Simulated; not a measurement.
# CH3AlCl2O: a barrier at many levels of theory, part 2 of 4

Gaussian basis. Earlier steps stand in the parts before.

### Step 8. B3LYP-D4/def2-TZVPP

The inputs:

r/in.yaml

```yaml
crystal:
  periodic: [false, false, false]
  atoms:
    - {symbol: Al, position_ang: [-0.740010, -0.719593, 1.099625]}
    - {symbol: Cl, position_ang: [0.596697, -2.290236, 1.372459]}
    - {symbol: O, position_ang: [-0.448217, 0.459130, -0.038635]}
    - {symbol: C, position_ang: [0.559800, 0.726690, -0.975458]}
    - {symbol: H, position_ang: [1.354346, -0.027274, -0.959096]}
    - {symbol: Cl, position_ang: [-2.458532, -0.606437, 2.249633]}
    - {symbol: H, position_ang: [0.130030, 0.754389, -1.980845]}
    - {symbol: H, position_ang: [1.005885, 1.703531, -0.767784]}
basis:
  gaussian: {orbitals: def2-TZVPP}
hamiltonian: {xc: {name: B3LYP}, dispersion: d4}
```

ts/in.yaml

```yaml
crystal:
  periodic: [false, false, false]
  atoms:
    - {symbol: Al, position_ang: [-0.813934, -0.174531, 0.521705]}
    - {symbol: Cl, position_ang: [1.038781, -1.691717, 1.127648]}
    - {symbol: O, position_ang: [-0.076164, 1.361533, 0.514039]}
    - {symbol: C, position_ang: [0.183176, 0.733090, -0.806490]}
    - {symbol: H, position_ang: [1.221046, -1.103505, -0.037415]}
    - {symbol: Cl, position_ang: [-2.507029, -1.062430, 1.327142]}
    - {symbol: H, position_ang: [-0.303353, 1.267944, -1.624734]}
    - {symbol: H, position_ang: [1.257477, 0.669816, -1.021996]}
basis:
  gaussian: {orbitals: def2-TZVPP}
hamiltonian: {xc: {name: B3LYP}, dispersion: d4}
```

p/in.yaml

```yaml
crystal:
  periodic: [false, false, false]
  atoms:
    - {symbol: Al, position_ang: [-0.596174, -0.779348, 0.331590]}
    - {symbol: Cl, position_ang: [0.560216, -2.521863, 0.519881]}
    - {symbol: O, position_ang: [0.523615, 0.765351, 0.599935]}
    - {symbol: C, position_ang: [0.042613, 0.593036, -0.844486]}
    - {symbol: H, position_ang: [1.481398, 0.700227, 0.666594]}
    - {symbol: Cl, position_ang: [-2.426442, -0.680644, 1.333139]}
    - {symbol: H, position_ang: [-0.483166, 1.504496, -1.113051]}
    - {symbol: H, position_ang: [0.897939, 0.418943, -1.493702]}
basis:
  gaussian: {orbitals: def2-TZVPP}
hamiltonian: {xc: {name: B3LYP}, dispersion: d4}
```

The same command starts each run, in its folder.

The run is started by

```console
dft run in.yaml --threads 4 --pin off --events-out ev --progress --plain --max-ram 9574MiB
```

Log of r, cut to the lines that bear on the results:

```text
Functional definition: B3LYP
  name "B3LYP"
  cite "Stephens, Devlin, Chabalowski & Frisch, J. Phys. Chem. 98, 11623 (1994) doi:10.1021/j100096a001"
  cite "Becke, Phys. Rev. A 38, 3098 (1988) doi:10.1103/PhysRevA.38.3098"
  cite "Lee, Yang & Parr, Phys. Rev. B 37, 785 (1988) doi:10.1103/PhysRevB.37.785"
  cite "Vosko, Wilk & Nusair, Can. J. Phys. 58, 1200 (1980) doi:10.1139/p80-159"
[...]
1427 factors; their error is unknown
[...]
mean field -34784.12825251 eV, -1278.2931357507 hartree, gradient 8.3e-5 eV, S^2 0.000000; 0 other end points of the search recorded, 0 dependent functions left out
reference -34784.12854506 eV, -1278.2931465016 hartree; 32, 32 occupied and 198, 198 virtual orbitals, 1427 factors
Total energy: -34784.43719922 eV, -1278.3044893332 hartree
```

Output in ts, cut to the lines that bear on the results:

```text
[... 6 set-up lines as earlier in the session ...]
[...]
1427 factors; their error is unknown
[...]
mean field -34780.25148309 eV, -1278.1506671024 hartree, gradient 4.1e-5 eV, S^2 0.000000; 0 other end points of the search recorded, 0 dependent functions left out
reference -34780.25176186 eV, -1278.1506773468 hartree; 32, 32 occupied and 198, 198 virtual orbitals, 1427 factors
Total energy: -34780.58684901 eV, -1278.1629915726 hartree
```

Output in p, cut to the lines that bear on the results:

```text
[... 6 set-up lines as earlier in the session ...]
[...]
1427 factors; their error is unknown
[...]
mean field -34782.73833852 eV, -1278.2420573537 hartree, gradient 3.0e-5 eV, S^2 0.000000; 0 other end points of the search recorded, 0 dependent functions left out
reference -34782.73861131 eV, -1278.2420673785 hartree; 32, 32 occupied and 198, 198 virtual orbitals, 1427 factors
Total energy: -34783.07065321 eV, -1278.2542696933 hartree
```

They took 2.7 s (r), 3 s (ts), 2.9 s (p) on 4 threads of Arm Neoverse V1, shared host.

This gives 371.5 kJ/mol for the barrier and +131.9 kJ/mol for the step.

### Step 9. r2SCAN0-D4/def2-TZVPP

The same edit goes into each in.yaml of step 8 (r, ts, p):

```diff
-hamiltonian: {xc: {name: B3LYP}, dispersion: d4}
+hamiltonian: {xc: {name: r2SCAN0}, dispersion: d4}
```

One command serves all of them, each in its own folder.

The run is started by

```console
dft run in.yaml --threads 4 --pin off --events-out ev --progress --plain --max-ram 9574MiB
```

Log of r, cut to the lines that bear on the results:

```text
Functional definition: r2SCAN0
  name "r2SCAN0"
  cite "Bursch, Neugebauer, Ehlert & Grimme, J. Chem. Phys. 156, 134105 (2022) doi:10.1063/5.0086040"
[... 3 set-up lines as earlier in the session ...]
[...]
1458 factors; their error is unknown
[...]
mean field -34778.01181554 eV, -1278.0683608380 hartree, gradient 7.0e-5 eV, S^2 0.000000; 0 other end points of the search recorded, 0 dependent functions left out
reference -34778.01182539 eV, -1278.0683611998 hartree; 32, 32 occupied and 198, 198 virtual orbitals, 1458 factors
Total energy: -34778.06848142 eV, -1278.0704432708 hartree
```

ts printed, cut to the lines that bear on the results:

```text
[... 6 set-up lines as earlier in the session ...]
[...]
1458 factors; their error is unknown
[...]
mean field -34774.13199469 eV, -1277.9257800518 hartree, gradient 1.7e-5 eV, S^2 0.000000; 0 other end points of the search recorded, 0 dependent functions left out
reference -34774.13200408 eV, -1277.9257803968 hartree; 32, 32 occupied and 198, 198 virtual orbitals, 1458 factors
Total energy: -34774.19218620 eV, -1277.9279920487 hartree
```

Log of p, cut to the lines that bear on the results:

```text
[... 6 set-up lines as earlier in the session ...]
[...]
1458 factors; their error is unknown
[...]
mean field -34776.70597962 eV, -1278.0203722530 hartree, gradient 5.9e-5 eV, S^2 0.000000; 0 other end points of the search recorded, 0 dependent functions left out
reference -34776.70598873 eV, -1278.0203725878 hartree; 32, 32 occupied and 198, 198 virtual orbitals, 1458 factors
Total energy: -34776.76559218 eV, -1278.0225629743 hartree
```

Times: 5.5 s (r), 5.5 s (ts), 5.5 s (p) on 4 threads of Arm Neoverse V1, shared host; peak memory 0.52 GiB.

At this level: barrier 374.0 kJ/mol, step energy +125.7 kJ/mol.

### Step 10. BHLYP-D4/def2-TZVPP

Each input of step 9 (r, ts, p) changes in the same lines:

```diff
-hamiltonian: {xc: {name: r2SCAN0}, dispersion: d4}
+hamiltonian: {xc: {name: BHLYP}, dispersion: d4}
```

One command serves all of them, each in its own folder.

The run is started by

```console
dft run in.yaml --threads 4 --pin off --events-out ev --progress --plain --max-ram 9574MiB
```

r printed, cut to the lines that bear on the results:

```text
Functional definition: BHLYP
  name "BHLYP"
  cite "Becke, J. Chem. Phys. 98, 1372 (1993) doi:10.1063/1.464304"
[... 2 set-up lines as earlier in the session ...]
[...]
1568 factors; their error is unknown
[...]
mean field -34781.17758325 eV, -1278.1847006555 hartree, gradient 5.9e-5 eV, S^2 0.000000; 0 other end points of the search recorded, 0 dependent functions left out
reference -34781.17778116 eV, -1278.1847079285 hartree; 32, 32 occupied and 198, 198 virtual orbitals, 1568 factors
Total energy: -34781.43692303 eV, -1278.1942312165 hartree
```

Output in ts, cut to the lines that bear on the results:

```text
[... 5 set-up lines as earlier in the session ...]
[...]
1568 factors; their error is unknown
[...]
mean field -34777.03130594 eV, -1278.0323277749 hartree, gradient 8.3e-5 eV, S^2 0.000000; 0 other end points of the search recorded, 0 dependent functions left out
reference -34777.03149453 eV, -1278.0323347055 hartree; 32, 32 occupied and 198, 198 virtual orbitals, 1568 factors
Total energy: -34777.30988717 eV, -1278.0425654462 hartree
```

p printed, cut to the lines that bear on the results:

```text
[... 5 set-up lines as earlier in the session ...]
[...]
1568 factors; their error is unknown
[...]
mean field -34779.74729070 eV, -1278.1321383738 hartree, gradient 1.8e-5 eV, S^2 0.000000; 0 other end points of the search recorded, 0 dependent functions left out
reference -34779.74747446 eV, -1278.1321451270 hartree; 32, 32 occupied and 198, 198 virtual orbitals, 1568 factors
Total energy: -34780.02504653 eV, -1278.1423457123 hartree
```

Wall times: 2.8 s (r), 2.9 s (ts), 3 s (p) on 4 threads of Arm Neoverse V1, shared host.

This gives 398.2 kJ/mol for the barrier and +136.2 kJ/mol for the step.

### Step 11. CAM-B3LYP-D4/def2-TZVPP

The same edit goes into each in.yaml of step 10 (r, ts, p):

```diff
-hamiltonian: {xc: {name: BHLYP}, dispersion: d4}
+hamiltonian: {xc: {name: CAM-B3LYP}, dispersion: d4}
```

One command serves all of them, each in its own folder.

The run is started by

```console
dft run in.yaml --threads 4 --pin off --events-out ev --progress --plain --max-ram 9574MiB
```

Output in r, cut to the lines that bear on the results:

```text
Functional definition: CAM-B3LYP
  name "CAM-B3LYP"
  cite "Yanai, Tew & Handy, Chem. Phys. Lett. 393, 51 (2004) doi:10.1016/j.cplett.2004.06.011"
  cite "Iikura, Tsuneda, Yanai & Hirao, J. Chem. Phys. 115, 3540 (2001) doi:10.1063/1.1383587"
[... 2 set-up lines as earlier in the session ...]
[...]
1422 factors; their error is unknown
292 factors; integrals over basis functions are off by at most 1.2e-5 eV
[...]
mean field -34782.39797871 eV, -1278.2295493613 hartree, gradient 4.0e-5 eV, S^2 0.000000; 0 other end points of the search recorded, 0 dependent functions left out
reference -34782.39812171 eV, -1278.2295546166 hartree; 32, 32 occupied and 198, 198 virtual orbitals, 1422 factors
Total energy: -34782.56805319 eV, -1278.2357994833 hartree
```

Output in ts, cut to the lines that bear on the results:

```text
[... 6 set-up lines as earlier in the session ...]
[...]
1422 factors; their error is unknown
293 factors; integrals over basis functions are off by at most 1.1e-5 eV
[...]
mean field -34778.45688427 eV, -1278.0847168121 hartree, gradient 2.7e-5 eV, S^2 0.000000; 0 other end points of the search recorded, 0 dependent functions left out
reference -34778.45702008 eV, -1278.0847218032 hartree; 32, 32 occupied and 198, 198 virtual orbitals, 1422 factors
Total energy: -34778.64000076 eV, -1278.0914462190 hartree
```

Log of p, cut to the lines that bear on the results:

```text
[... 6 set-up lines as earlier in the session ...]
[...]
1422 factors; their error is unknown
293 factors; integrals over basis functions are off by at most 1.2e-5 eV
[...]
mean field -34781.01720976 eV, -1278.1788070383 hartree, gradient 5.3e-5 eV, S^2 0.000000; 0 other end points of the search recorded, 0 dependent functions left out
reference -34781.01734248 eV, -1278.1788119157 hartree; 32, 32 occupied and 198, 198 virtual orbitals, 1422 factors
Total energy: -34781.19920228 eV, -1278.1854951402 hartree
```

Times: 3.2 s (r), 3.2 s (ts), 3.3 s (p) on 4 threads of Arm Neoverse V1, shared host; peak memory 0.56 GiB.

At this level: barrier 379.0 kJ/mol, step energy +132.1 kJ/mol.

### Step 12. wB97X-V/def2-TZVPP

Each input of step 11 (r, ts, p) changes in the same lines:

```diff
-hamiltonian: {xc: {name: CAM-B3LYP}, dispersion: d4}
+hamiltonian: {xc: {name: wB97X-V}}
```

One command serves all of them, each in its own folder.

The run is started by

```console
dft run in.yaml --threads 4 --pin off --events-out ev --progress --plain --max-ram 9574MiB
```

r printed, cut to the lines that bear on the results:

```text
Functional definition: wB97X-V
  name "wB97X-V"
  cite "Mardirossian & Head-Gordon, Phys. Chem. Chem. Phys. 16, 9904 (2014) doi:10.1039/C3CP54374A"
[... 2 set-up lines as earlier in the session ...]
[...]
      + integral(e_c_pw_opposite_spin*poly(b97_u_opposite, cos0, cos1)) + vv10(b, c)
1416 factors; their error is unknown
272 factors; integrals over basis functions are off by at most 3.5e-5 eV
[...]
mean field -34776.86401545 eV, -1278.0261799626 hartree, gradient 1.8e-5 eV, S^2 0.000000; 0 other end points of the search recorded, 0 dependent functions left out
reference -34776.86401338 eV, -1278.0261798867 hartree; 32, 32 occupied and 198, 198 virtual orbitals, 1416 factors
Total energy: -34776.86401338 eV, -1278.0261798867 hartree
```

ts printed, cut to the lines that bear on the results:

```text
[... 5 set-up lines as earlier in the session ...]
[...]
      + integral(e_c_pw_opposite_spin*poly(b97_u_opposite, cos0, cos1)) + vv10(b, c)
1416 factors; their error is unknown
272 factors; integrals over basis functions are off by at most 2.7e-5 eV
[...]
mean field -34773.01264948 eV, -1277.8846448740 hartree, gradient 1.3e-5 eV, S^2 0.000000; 0 other end points of the search recorded, 0 dependent functions left out
reference -34773.01264749 eV, -1277.8846448006 hartree; 32, 32 occupied and 198, 198 virtual orbitals, 1416 factors
Total energy: -34773.01264749 eV, -1277.8846448006 hartree
```

Log of p, cut to the lines that bear on the results:

```text
[... 5 set-up lines as earlier in the session ...]
[...]
      + integral(e_c_pw_opposite_spin*poly(b97_u_opposite, cos0, cos1)) + vv10(b, c)
1416 factors; their error is unknown
272 factors; integrals over basis functions are off by at most 3.1e-5 eV
[...]
mean field -34775.57671420 eV, -1277.9788725143 hartree, gradient 1.4e-5 eV, S^2 0.000000; 0 other end points of the search recorded, 0 dependent functions left out
reference -34775.57671225 eV, -1277.9788724426 hartree; 32, 32 occupied and 198, 198 virtual orbitals, 1416 factors
Total energy: -34775.57671225 eV, -1277.9788724426 hartree
```

Wall times: 7.5 s (r), 8 s (ts), 8 s (p) on 4 threads of Arm Neoverse V1, shared host; peak memory 0.62 GiB.

This gives 371.6 kJ/mol for the barrier and +124.2 kJ/mol for the step.

### Step 13. wB97M-V/def2-TZVPP

Each input of step 12 (r, ts, p) changes in the same lines:

```diff
-hamiltonian: {xc: {name: wB97X-V}}
+hamiltonian: {xc: {name: wB97M-V}}
```

The same command starts each run, in its folder.

The run is started by

```console
dft run in.yaml --threads 4 --pin off --events-out ev --progress --plain --max-ram 9574MiB
```

r printed, cut to the lines that bear on the results:

```text
Functional definition: wB97M-V
  name "wB97M-V"
  cite "Mardirossian & Head-Gordon, J. Chem. Phys. 144, 214110 (2016) doi:10.1063/1.4952647"
[... 2 set-up lines as earlier in the session ...]
  # Of w^i u^j: cxij and so on, Table III.
[...]
  gx(w, u) = 1 - cx + cx01*u + cx10*w
[...]
      + integral(e_c_pw_mod_opposite_spin*gos(b97_w_opposite, b97_u_opposite)) + vv10(b, c)
1400 factors; their error is unknown
272 factors; integrals over basis functions are off by at most 3.5e-5 eV
[...]
mean field -34779.94216439 eV, -1278.1392998500 hartree, gradient 6.2e-5 eV, S^2 0.000000; 0 other end points of the search recorded, 0 dependent functions left out
reference -34779.94221443 eV, -1278.1393016888 hartree; 32, 32 occupied and 198, 198 virtual orbitals, 1400 factors
Total energy: -34779.94221443 eV, -1278.1393016888 hartree
```

Log of ts, cut to the lines that bear on the results:

```text
[... 5 set-up lines as earlier in the session ...]
  # Of w^i u^j: cxij and so on, Table III.
[...]
  gx(w, u) = 1 - cx + cx01*u + cx10*w
[...]
      + integral(e_c_pw_mod_opposite_spin*gos(b97_w_opposite, b97_u_opposite)) + vv10(b, c)
1400 factors; their error is unknown
272 factors; integrals over basis functions are off by at most 2.7e-5 eV
[...]
mean field -34776.15654749 eV, -1278.0001809948 hartree, gradient 8.2e-5 eV, S^2 0.000000; 0 other end points of the search recorded, 0 dependent functions left out
reference -34776.15659595 eV, -1278.0001827755 hartree; 32, 32 occupied and 198, 198 virtual orbitals, 1400 factors
Total energy: -34776.15659595 eV, -1278.0001827755 hartree
```

Log of p, cut to the lines that bear on the results:

```text
[... 5 set-up lines as earlier in the session ...]
  # Of w^i u^j: cxij and so on, Table III.
[...]
  gx(w, u) = 1 - cx + cx01*u + cx10*w
[...]
      + integral(e_c_pw_mod_opposite_spin*gos(b97_w_opposite, b97_u_opposite)) + vv10(b, c)
1400 factors; their error is unknown
272 factors; integrals over basis functions are off by at most 3.1e-5 eV
[...]
mean field -34778.68088716 eV, -1278.0929487665 hartree, gradient 6.1e-5 eV, S^2 0.000000; 0 other end points of the search recorded, 0 dependent functions left out
reference -34778.68093458 eV, -1278.0929505093 hartree; 32, 32 occupied and 198, 198 virtual orbitals, 1400 factors
Total energy: -34778.68093458 eV, -1278.0929505093 hartree
```

They took 8 s (r), 9 s (ts), 9 s (p) on 4 threads of Arm Neoverse V1, shared host; peak memory 0.64 GiB.

Barrier 365.3 kJ/mol; end less start +121.7 kJ/mol.

### Step 14. B2PLYP/def2-TZVPP

Each input of step 13 (r, ts, p) changes in the same lines:

```diff
-hamiltonian: {xc: {name: wB97M-V}}
+hamiltonian: {xc: {name: B2PLYP}}
```

One command serves all of them, each in its own folder.

The run is started by

```console
dft run in.yaml --threads 4 --pin off --events-out ev --progress --plain --max-ram 9574MiB
```

r printed, cut to the lines that bear on the results:

```text
Functional definition: B2PLYP
  name "B2PLYP"
  cite "Grimme, J. Chem. Phys. 124, 034108 (2006) doi:10.1063/1.2148954"
[... 2 set-up lines as earlier in the session ...]
[...]
1376 factors; integrals over basis functions are off by at most 1.2e-3 eV
[...]
mean field -34762.66366664 eV, -1277.5043267693 hartree, gradient 7.9e-6 eV, S^2 0.000000; 0 other end points of the search recorded, 0 dependent functions left out
17 core orbitals not correlated: weight in the atoms' cores, before any rotation towards them, 1.000 or more for the frozen orbitals, at most 0.000 for the correlated occupied ones
reference -34762.66385195 eV, -1277.5043335792 hartree; 15, 15 occupied and 198, 198 virtual orbitals, 1376 factors
second order -28.07359669 eV of doubles, -0.00000000 eV of singles
Total energy: -34770.24372305 eV, -1277.7828887045 hartree
```

Log of ts, cut to the lines that bear on the results:

```text
[... 5 set-up lines as earlier in the session ...]
[...]
1373 factors; integrals over basis functions are off by at most 1.1e-3 eV
[...]
mean field -34758.48720097 eV, -1277.3508444868 hartree, gradient 3.1e-6 eV, S^2 0.000000; 0 other end points of the search recorded, 0 dependent functions left out
17 core orbitals not correlated: weight in the atoms' cores, before any rotation towards them, 1.000 or more for the frozen orbitals, at most 0.000 for the correlated occupied ones
reference -34758.48737747 eV, -1277.3508509730 hartree; 15, 15 occupied and 198, 198 virtual orbitals, 1373 factors
second order -29.16161946 eV of doubles, -0.00000000 eV of singles
Total energy: -34766.36101472 eV, -1277.6402018051 hartree
```

p printed, cut to the lines that bear on the results:

```text
[... 5 set-up lines as earlier in the session ...]
[...]
1379 factors; integrals over basis functions are off by at most 1.0e-3 eV
[...]
mean field -34761.22302790 eV, -1277.4513842722 hartree, gradient 8.2e-6 eV, S^2 0.000000; 0 other end points of the search recorded, 0 dependent functions left out
17 core orbitals not correlated: weight in the atoms' cores, before any rotation towards them, 1.000 or more for the frozen orbitals, at most 0.000 for the correlated occupied ones
reference -34761.22319987 eV, -1277.4513905917 hartree; 15, 15 occupied and 198, 198 virtual orbitals, 1379 factors
second order -28.31294300 eV of doubles, -0.00000000 eV of singles
Total energy: -34768.86769448 eV, -1277.7323205870 hartree
```

They took 5 s (r), 5.5 s (ts), 5.5 s (p) on 4 threads of Arm Neoverse V1, shared host; peak memory 0.57 GiB.

At this level: barrier 374.6 kJ/mol, step energy +132.8 kJ/mol.

### Step 15. PBE-QIDH/def2-TZVPP

The same edit goes into each in.yaml of step 14 (r, ts, p):

```diff
-hamiltonian: {xc: {name: B2PLYP}}
+hamiltonian: {xc: {name: PBE-QIDH}}
```

Each run has its own folder and the same command.

The run is started by

```console
dft run in.yaml --threads 4 --pin off --events-out ev --progress --plain --max-ram 9574MiB
```

r printed, cut to the lines that bear on the results:

```text
Functional definition: PBE-QIDH
  name "PBE-QIDH"
  cite "Brémond, Sancho-García, Pérez-Jiménez & Adamo, J. Chem. Phys. 141, 031101 (2014) doi:10.1063/1.4890314"
[... 1 set-up line as earlier in the session ...]
[...]
1376 factors; integrals over basis functions are off by at most 1.2e-3 eV
[...]
mean field -34751.86754641 eV, -1277.1075766686 hartree, gradient 2.0e-6 eV, S^2 0.000000; 0 other end points of the search recorded, 0 dependent functions left out
17 core orbitals not correlated: weight in the atoms' cores, before any rotation towards them, 1.000 or more for the frozen orbitals, at most 0.000 for the correlated occupied ones
reference -34751.86755976 eV, -1277.1075771592 hartree; 15, 15 occupied and 198, 198 virtual orbitals, 1376 factors
second order -26.06825128 eV of doubles, -0.00000000 eV of singles
Total energy: -34760.55697685 eV, -1277.4269073474 hartree
```

ts printed, cut to the lines that bear on the results:

```text
[... 4 set-up lines as earlier in the session ...]
[...]
1373 factors; integrals over basis functions are off by at most 1.1e-3 eV
[...]
mean field -34747.67908619 eV, -1276.9536535945 hartree, gradient 8.9e-6 eV, S^2 0.000000; 0 other end points of the search recorded, 0 dependent functions left out
17 core orbitals not correlated: weight in the atoms' cores, before any rotation towards them, 1.000 or more for the frozen orbitals, at most 0.000 for the correlated occupied ones
reference -34747.67909905 eV, -1276.9536540673 hartree; 15, 15 occupied and 198, 198 virtual orbitals, 1373 factors
second order -26.99906811 eV of doubles, -0.00000000 eV of singles
Total energy: -34756.67878842 eV, -1277.2843865514 hartree
```

Log of p, cut to the lines that bear on the results:

```text
[... 4 set-up lines as earlier in the session ...]
[...]
1379 factors; integrals over basis functions are off by at most 1.0e-3 eV
[...]
mean field -34750.48111386 eV, -1277.0566262122 hartree, gradient 9.5e-6 eV, S^2 0.000000; 0 other end points of the search recorded, 0 dependent functions left out
17 core orbitals not correlated: weight in the atoms' cores, before any rotation towards them, 1.000 or more for the frozen orbitals, at most 0.000 for the correlated occupied ones
reference -34750.48112613 eV, -1277.0566266633 hartree; 15, 15 occupied and 198, 198 virtual orbitals, 1379 factors
second order -26.29509009 eV of doubles, -0.00000000 eV of singles
Total energy: -34759.24615616 eV, -1277.3787355758 hartree
```

Times: 5.5 s (r), 5.5 s (ts), 5.5 s (p) on 4 threads of Arm Neoverse V1, shared host; peak memory 0.57 GiB.

Barrier 374.2 kJ/mol; end less start +126.5 kJ/mol.

(Continued in part 3 of 4.)
